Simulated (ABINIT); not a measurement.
Set up this calculation in ABINIT 10.8.3 (patched build), as the native input.

```yaml
Task: equation of state
Functional: PBEsol
Potentials_or_basis: PseudoDojo NC SR PBEsol v0.4.1 standard
Cutoff: 1197 eV
k_mesh: 11 × 11 × 6
Occupations: fermi-dirac, width 0.05 eV
Spin: no spin polarisation
```

Crystal: MoRh.

```xyz
2
Lattice="2.7954 0.0000 0.0000 -1.3977 2.4209 0.0000 0.0000 0.0000 4.4374" Properties=species:S:1:pos:R:3 pbc="T T T"
Rh    0.0000    1.6139    0.0000
Mo    0.0000    0.0000    2.2187
```

The cell comes from a database or a generator and needn't be the stable form of this composition.

These files were run (other wordings do the same):

run.abi

```
# Datasets: one volume each
ndtset 7
getwfk -1
scalecart1 3*0.9795861087
scalecart2 3*0.9864848297
scalecart3 3*0.9932883884
scalecart4 3*1.0000000000
scalecart5 3*1.0066227096
scalecart6 3*1.0131594038
scalecart7 3*1.0196128224

# Pseudopotentials
pp_dirpath "./"
pseudos "Rh.upf, Mo.upf"

# Structure
acell 2.7954327564 2.7954327564 4.437367 Angstrom
rprim
     1.0000000000     0.0000000000     0.0000000000
    -0.5000000000     0.8660254038     0.0000000000
     0.0000000000     0.0000000000     1.0000000000
ntypat 2
znucl 45 42
natom 2
typat 1 2
xred
     0.3333333333     0.6666666667     0.0000000000
     0.0000000000     0.0000000000     0.5000000000

# Plane-wave basis
ecut 44.0

# k points
kptopt 1
ngkpt 11 11 6
nshiftk 1
shiftk 0.0 0.0 0.0

# Exchange and correlation
ixc -116133

# Bands and occupations
nband 20
occopt 3
tsmear 0.00183747

# SCF cycle
nstep 100
tolvrs 1.0e-10

# Output
iomode 3
prtwf 1
prtden 0
prteig 0
prtebands 0
enunit 1
```

Potentials or basis: PseudoDojo NC SR PBEsol v0.4.1 standard.

Launch:

```bash
$ abinit run.abi > log 2>&1
```

Results of the run:

The equilibrium volume is 14.32 Å³/atom. The bulk modulus at fixed shape and positions is 290 GPa and the pressure derivative of the bulk modulus is 4.7.

Caveat: pressures at fixed basis lie under the slope of the energies; the cell was scaled at fixed shape and fractional positions, which overstates the stiffness of a crystal with free parameters, most of all of layers and chains.

It took 11 min on 1 thread of Arm Neoverse V2 (shared host), peak memory 0.14 GiB.
